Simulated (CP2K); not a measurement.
The system is HfB.

```
Hf B
1.0
     3.26683    0.00000    0.00000
     1.63342    2.82916    0.00000
     1.63342    0.94305    2.66736
Hf B
1 1
Direct
  0.50000 0.50000 0.50000
  0.00000 0.00000 0.00000
```

Program: CP2K 2026.2. Alike in all runs: task band structure; no spin polarisation; cell as given; k mesh 10 × 10 × 10; smearing fermi-dirac 0.05 eV.

Question: Order these runs on this cell by their pressure, lowest first.
A. level PBE; potentials or basis POTENTIAL_UZH Hf GTH-PBE-q12, B GTH-PBE-q3; TZVP-MOLOPT-PBE-GTH basis; EPS_DEFAULT 1.0E-10; points a segment of the path (NPOINTS) 10; bands added on the path 4
B. level PBEsol; potentials or basis POTENTIAL_UZH Hf GTH-PBE-q12, B GTH-PBE-q3; TZVP-MOLOPT-PBE-GTH basis; EPS_DEFAULT 1.0E-9; points a segment of the path (NPOINTS) 6; bands added on the path 6
C. level LDA; potentials or basis GTH_POTENTIALS Hf GTH-PADE-q12, B GTH-PADE-q3; TZVP-MOLOPT-PBE-GTH basis; EPS_DEFAULT 1.0E-10; points a segment of the path (NPOINTS) 10; bands added on the path 2

Answer: C (-54.1 GPa), B (24.9 GPa), A (29.3 GPa).

Caveats: the basis of atomic orbitals isn't converged, which shifts pressures, moduli and gaps; the pressure on the cell as given is tens of GPa (some runs); so large a pressure means that the cell lies far from this level's equilibrium, or that cutoff or potentials fall short (some runs); the potentials were made for another functional, which shifts forces and pressure (some runs).

Wall time of the runs with 2 atoms in the input: PBEsol band structure, 81 s; LDA band structure, 86 s; PBE band structure, 97 s. They ran on one thread of Arm Neoverse V1. Launch command: `OMP_NUM_THREADS=1 cp2k.psmp -i hfb_bands.inp -o hfb_bands.out`. The times give a sense of scale, and aren't a controlled comparison. The hosts were shared with other jobs, which can slow a run.
